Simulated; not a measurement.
# C3H12FN3Zr: one molecule under many settings, part 2 of 2

Gaussian basis; the settings change from run to run.

### Step 7. revPBE/def2-TZVP

This run has relativity set to scalar.

in.yaml reads:

```yaml
crystal:
  periodic: [false, false, false]
  atoms:
    - {symbol: C, position_ang: [2.751339, 0.079268, -1.782017]}
    - {symbol: N, position_ang: [1.753838, 0.759441, -0.981610]}
    - {symbol: Zr, position_ang: [-0.142990, 0.072114, -0.715178]}
    - {symbol: F, position_ang: [-0.919049, -0.571889, -2.373944]}
    - {symbol: N, position_ang: [-1.238360, 1.585273, 0.095165]}
    - {symbol: C, position_ang: [-1.695773, 1.846657, 1.444066]}
    - {symbol: N, position_ang: [-0.034049, -1.390218, 0.696795]}
    - {symbol: C, position_ang: [-1.105013, -2.323036, 0.981172]}
    - {symbol: H, position_ang: [3.650825, -0.171104, -1.205600]}
    - {symbol: H, position_ang: [2.350295, -0.866777, -2.163464]}
    - {symbol: H, position_ang: [3.063623, 0.662309, -2.657154]}
    - {symbol: H, position_ang: [2.090059, 1.649499, -0.640674]}
    - {symbol: H, position_ang: [-1.625921, 2.266687, -0.549986]}
    - {symbol: H, position_ang: [-1.301314, 1.083810, 2.118853]}
    - {symbol: H, position_ang: [-1.354308, 2.820486, 1.817140]}
    - {symbol: H, position_ang: [-2.789752, 1.824689, 1.528382]}
    - {symbol: H, position_ang: [0.796283, -1.596681, 1.234884]}
    - {symbol: H, position_ang: [-1.982174, -2.091900, 0.366128]}
    - {symbol: H, position_ang: [-1.434663, -2.276150, 2.026717]}
    - {symbol: H, position_ang: [-0.832877, -3.362468, 0.760317]}
basis:
  gaussian: {orbitals: def2-TZVP}
hamiltonian: {xc: {name: revPBE}, pseudopotentials: {relativity: scalar}}
```

The run is started by

```console
> dft run in.yaml --threads 5 --pin off --events-out ev --progress --plain --max-ram 66560MiB --backend cuda --devices 0, --max-vram 37GiB
```

Log:

```text
Functional definition: revPBE
  name "revPBE"
  cite "Zhang & Yang, Phys. Rev. Lett. 80, 890 (1998) doi:10.1103/PhysRevLett.80.890"
  cite "Perdew, Burke & Ernzerhof, Phys. Rev. Lett. 77, 3865 (1996) doi:10.1103/PhysRevLett.77.3865"
  parameter kappa = 1.245
  parameter beta = 0.06672455060314922
  exchange = pbe_x(kappa = kappa, mu = beta*pi^2/3)
  correlation = pbe_c(beta = beta)
2010 factors; their error is unknown
mean field evaluation 1: about -11750.1390 eV, gradient 1.3e2 eV
mean field evaluation 2: about -11514.5518 eV, gradient 3.3e2 eV
mean field evaluation 4: about -11783.3552 eV, gradient 3.8e1 eV
mean field evaluation 8: about -11786.8286 eV, gradient 3.4e-1 eV
mean field evaluation 16: about -11786.7745 eV, gradient 2.6e-3 eV
mean field -11786.77450952 eV, -433.1559738620 hartree, gradient 4.4e-5 eV, S^2 0.000000; 0 other end points of the search recorded, 0 dependent functions left out
reference -11786.77462647 eV, -433.1559781600 hartree; 36, 36 occupied and 293, 293 virtual orbitals, 2010 factors
Total energy: -11786.77462647 eV, -433.1559781600 hartree
Relativity: scalar
```

Wall time 8 s (1 × H100 (card shared with other runs) with 5 threads of AMD EPYC 7R13, shared host); peak host memory 0.85 GiB.

### Step 8. wB97M-V/def2-mTZVPP

in.yaml, as its differences from that of step 7:

```diff
@@ -24,3 +24,3 @@
 basis:
-  gaussian: {orbitals: def2-TZVP}
-hamiltonian: {xc: {name: revPBE}, pseudopotentials: {relativity: scalar}}
+  gaussian: {orbitals: def2-mTZVPP}
+hamiltonian: {xc: {name: wB97M-V}}
```

The run is started by

```console
> dft run in.yaml --threads 5 --pin off --events-out ev --progress --plain --max-ram 66560MiB --backend cpu
```

Log, cut to the lines that bear on the results:

```text
Functional definition: wB97M-V
  name "wB97M-V"
  cite "Mardirossian & Head-Gordon, J. Chem. Phys. 144, 214110 (2016) doi:10.1063/1.4952647"
  cite "Becke, J. Chem. Phys. 107, 8554 (1997) doi:10.1063/1.475007"
  cite "Vydrov & Van Voorhis, J. Chem. Phys. 133, 244103 (2010) doi:10.1063/1.3521275"
  # Of w^i u^j: cxij and so on, Table III.
[...]
  gx(w, u) = 1 - cx + cx01*u + cx10*w
  gss(w, u) = css00 + css04*u^4 + css10*w + css20*w^2 + css43*w^4*u^3
  gos(w, u) = cos00 + cos10*w + (cos20 + cos21*u)*w^2 + (cos60 + cos61*u)*w^6
[...]
      + integral(e_c_pw_mod_opposite_spin*gos(b97_w_opposite, b97_u_opposite)) + vv10(b, c)
2201 factors; their error is unknown
587 factors; integrals over basis functions are off by at most 6.4e-6 eV
[...]
mean field -11775.84417028 eV, -432.7542913040 hartree, gradient 2.1e-5 eV, S^2 0.000000; 0 other end points of the search recorded, 0 dependent functions left out
reference -11775.84426651 eV, -432.7542948404 hartree; 36, 36 occupied and 210, 210 virtual orbitals, 2201 factors
Total energy: -11775.84426651 eV, -432.7542948404 hartree
```

It took 17 s on 5 threads of AMD EPYC 7R13, shared host; peak memory 1 GiB.

### Step 9. rPW86-PBE/def2-SVPD

in.yaml, as its differences from that of step 8:

```diff
@@ -24,3 +24,4 @@
 basis:
-  gaussian: {orbitals: def2-mTZVPP}
-hamiltonian: {xc: {name: wB97M-V}}
+  gaussian: {orbitals: def2-SVPD}
+hamiltonian: {xc: {name: rPW86-PBE}}
+output: {forces: true}
```

The run is started by

```console
> dft run in.yaml --threads 5 --pin off --events-out ev --progress --plain --max-ram 66560MiB --backend cuda --devices 0, --max-vram 37GiB
```

Log, cut to the lines that bear on the results:

```text
Functional definition: rPW86-PBE
  name "rPW86-PBE"
  cite "Murray, Lee & Langreth, J. Chem. Theory Comput. 5, 2754 (2009) doi:10.1021/ct900365q"
  cite "Perdew, Burke & Ernzerhof, Phys. Rev. Lett. 77, 3865 (1996) doi:10.1103/PhysRevLett.77.3865"
  parent pbe
[...]
2263 factors; their error is unknown
[...]
mean field -11795.87414373 eV, -433.4903792513 hartree, gradient 2.6e-5 eV, S^2 0.000000; 0 other end points of the search recorded, 0 dependent functions left out
[...]
reference -11795.87432323 eV, -433.4903858478 hartree; 36, 36 occupied and 237, 237 virtual orbitals, 2263 factors
Total energy: -11795.87432323 eV, -433.4903858478 hartree
Atom 0 at     2.751339     0.079268    -1.782017 Å, force     0.059756    -0.054485    -0.051029 eV/Å
Atom 1 at     1.753838     0.759441    -0.981610 Å, force     0.137566     0.079911     0.043544 eV/Å
[...]
Atom 10 at     3.063623     0.662309    -2.657154 Å, force     0.141641     0.216837    -0.345721 eV/Å
Atom 11 at     2.090059     1.649499    -0.640674 Å, force     0.137044     0.461249     0.191964 eV/Å
Atom 12 at    -1.625921     2.266687    -0.549986 Å, force    -0.155748     0.309120    -0.353721 eV/Å
Atom 13 at    -1.301314     1.083810     2.118853 Å, force     0.147071    -0.280590     0.275296 eV/Å
Atom 14 at    -1.354308     2.820486     1.817140 Å, force     0.118319     0.377470     0.161068 eV/Å
Atom 15 at    -2.789752     1.824689     1.528382 Å, force    -0.428893     0.005929     0.052547 eV/Å
Atom 16 at     0.796283    -1.596681     1.234884 Å, force     0.444576    -0.072450     0.265056 eV/Å
Atom 17 at    -1.982174    -2.091900     0.366128 Å, force    -0.334136     0.082241    -0.225960 eV/Å
Atom 18 at    -1.434663    -2.276150     2.026717 Å, force    -0.132927    -0.003150     0.403576 eV/Å
Atom 19 at    -0.832877    -3.362468     0.760317 Å, force     0.091962    -0.416539    -0.072454 eV/Å
Dipole moment:     0.201544     0.160492     0.380981 e Å
```

Run time: 8 s. Hardware: 1 × H100 (card shared with other runs) with 5 threads of AMD EPYC 7R13, shared host; peak host memory 0.96 GiB.

Largest force 0.888 eV/Å, dipole 2.21 D.

### Step 10. BLYP/def2-TZVPD

Options: unrestricted orbitals, atoms shaken by 0.08 Å, a grid of angular degree 23, a point charge of -1.00 e beside it, D3(BJ) with three-body dispersion, high accuracy.

in.yaml reads:

```yaml
crystal:
  periodic: [false, false, false]
  atoms:
    - {symbol: C, position_ang: [2.704708, 0.024756, -1.809496]}
    - {symbol: N, position_ang: [1.752260, 0.757430, -0.975091]}
    - {symbol: Zr, position_ang: [-0.044470, 0.031297, -0.661533]}
    - {symbol: F, position_ang: [-1.030618, -0.606492, -2.366981]}
    - {symbol: N, position_ang: [-1.274488, 1.556134, -0.070220]}
    - {symbol: C, position_ang: [-1.625322, 1.834447, 1.554656]}
    - {symbol: N, position_ang: [0.049606, -1.328845, 0.632340]}
    - {symbol: C, position_ang: [-1.204249, -2.462773, 0.941780]}
    - {symbol: H, position_ang: [3.710888, -0.153273, -1.068008]}
    - {symbol: H, position_ang: [2.468607, -0.824394, -2.232028]}
    - {symbol: H, position_ang: [3.070544, 0.599003, -2.750862]}
    - {symbol: H, position_ang: [2.095158, 1.679669, -0.655864]}
    - {symbol: H, position_ang: [-1.642023, 2.300504, -0.569185]}
    - {symbol: H, position_ang: [-1.316625, 1.012597, 2.304607]}
    - {symbol: H, position_ang: [-1.398515, 2.854516, 1.925168]}
    - {symbol: H, position_ang: [-2.707325, 1.831167, 1.539058]}
    - {symbol: H, position_ang: [0.658395, -1.539682, 1.197864]}
    - {symbol: H, position_ang: [-1.929300, -2.292460, 0.480181]}
    - {symbol: H, position_ang: [-1.605002, -2.334366, 1.902488]}
    - {symbol: H, position_ang: [-0.820511, -3.409344, 0.729745]}
basis:
  gaussian: {orbitals: def2-TZVPD, final_grid: {core_spheres: 8, valence_spheres: 7, degree: 23}, point_charges: [{charge: -1.00, position_ang: [6.601, -0.910, 0.594]}]}
magnetization: {spin_polarized: true, initial_magnetization: 0}
hamiltonian: {xc: {name: BLYP}, dispersion: d3bjatm}
accuracy: high
output: {forces: true}
```

Launched as before.

Log, cut to the lines that bear on the results:

```text
Functional definition: BLYP
  name "BLYP"
  cite "Becke, Phys. Rev. A 38, 3098 (1988) doi:10.1103/PhysRevA.38.3098"
  cite "Lee, Yang & Parr, Phys. Rev. B 37, 785 (1988) doi:10.1103/PhysRevB.37.785"
[...]
7016 factors; integrals over basis functions are off by at most 4.0e-8 eV
[...]
mean field -11774.52743894 eV, -432.7059023198 hartree, gradient 4.5e-8 eV, S^2 0.000000; 0 other end points of the search recorded, 0 dependent functions left out
[...]
reference -11774.52752682 eV, -432.7059055493 hartree; 36, 36 occupied and 374, 374 virtual orbitals, 7016 factors
Total energy: -11775.48795017 eV, -432.7412004564 hartree
Atom 0 at     2.704708     0.024756    -1.809496 Å, force     5.620393     5.393771     2.895624 eV/Å
Atom 1 at     1.752260     0.757430    -0.975091 Å, force     1.087332     0.895414    -0.392266 eV/Å
[...]
Atom 10 at     3.070544     0.599003    -2.750862 Å, force    -0.371473    -0.175812     1.361645 eV/Å
Atom 11 at     2.095158     1.679669    -0.655864 Å, force     0.092281    -0.662033    -0.339622 eV/Å
Atom 12 at    -1.642023     2.300504    -0.569185 Å, force    -1.018055     1.932523    -1.188540 eV/Å
Atom 13 at    -1.316625     1.012597     2.304607 Å, force     0.102372     1.112416    -1.527588 eV/Å
Atom 14 at    -1.398515     2.854516     1.925168 Å, force     0.719728    -0.416130    -0.334943 eV/Å
Atom 15 at    -2.707325     1.831167     1.539058 Å, force    -0.628000    -0.234064     0.190391 eV/Å
Atom 16 at     0.658395    -1.539682     1.197864 Å, force     8.412767    -3.035633     7.665683 eV/Å
Atom 17 at    -1.929300    -2.292460     0.480181 Å, force   -10.694476     2.954424    -8.409137 eV/Å
Atom 18 at    -1.605002    -2.334366     1.902488 Å, force     0.384614     0.033977     2.210072 eV/Å
Atom 19 at    -0.820511    -3.409344     0.729745 Å, force     0.759135    -1.595203    -0.114432 eV/Å
Dipole moment:     0.690180    -0.047563     0.710760 e Å
```

Wall time 18 s (1 × H100 (card shared with other runs) with 5 threads of AMD EPYC 7R13, shared host); peak host memory 1.7 GiB.

Largest force 13.922 eV/Å, dipole 4.76 D, ⟨S²⟩ 0.000.

### Step 11. The runs in one table

| level | charge | multiplicity | geometry | functions | energy (eV) | time |
| --- | --- | --- | --- | --- | --- | --- |
| rPW86-PBE/def2-SVP | 0 | 1 | relaxed | 189 | -11787.942 | 8.5 s |
| LC-wPBE/def2-mTZVPP | 0 | 1 | relaxed | 246 | -11776.799 | 8 s |
| wB97X/ANO-RCC-VTZP | 0 | 1 | relaxed | 446 | -108425.514 | 24 s |
| wB97X-V/def2-TZVPP | 0 | 1 | shaken | 441 | -11770.968 | 14 s |
| r2SCAN0/x2c-TZVPPall | 0 | 1 | shaken | 464 | -108413.273 | 23 s |
| revPBE/def2-TZVP | 0 | 1 | relaxed | 329 | -11786.775 | 8 s |
| wB97M-V/def2-mTZVPP | 0 | 1 | relaxed | 246 | -11775.844 | 17 s |
| rPW86-PBE/def2-SVPD | 0 | 1 | relaxed | 273 | -11795.874 | 8 s |
| BLYP/def2-TZVPD | 0 | 1 | shaken, point charge | 410 | -11775.488 | 18 s |

### Step 12. Results

The summary covers parts 1 to 2.

| quantity | value |
| --- | --- |
| runs | 9 |
| quickest | revPBE/def2-TZVP, 8 s |
| slowest | wB97X/ANO-RCC-VTZP, 24 s |
| spread of total energies, same state and geometry | 96649.7 eV |
| dipole, same state and geometry | 2.15 to 2.22 D |

In words: Run time spans a factor of 3, from revPBE/def2-TZVP to wB97X/ANO-RCC-VTZP. The jobs differ in tasks and options as well as level. Total energies at one charge and spin differ by 96650 eV between levels, so only differences within one level mean anything. Some of these runs are scalar-relativistic and others not, which shifts the totals of all-electron atoms past neon by several eV an atom and more; core potentials, where a basis has them, take the core out of the total altogether. At the PBE0-D4/def2-TZVP geometry and in the same state, the sound runs without point charges leave forces up to 0.89 eV/Å (rPW86-PBE/def2-SVPD), against 39.3 eV/Å where the atoms were moved. At that geometry and state the dipole changes by 3 % between the lowest and highest value.
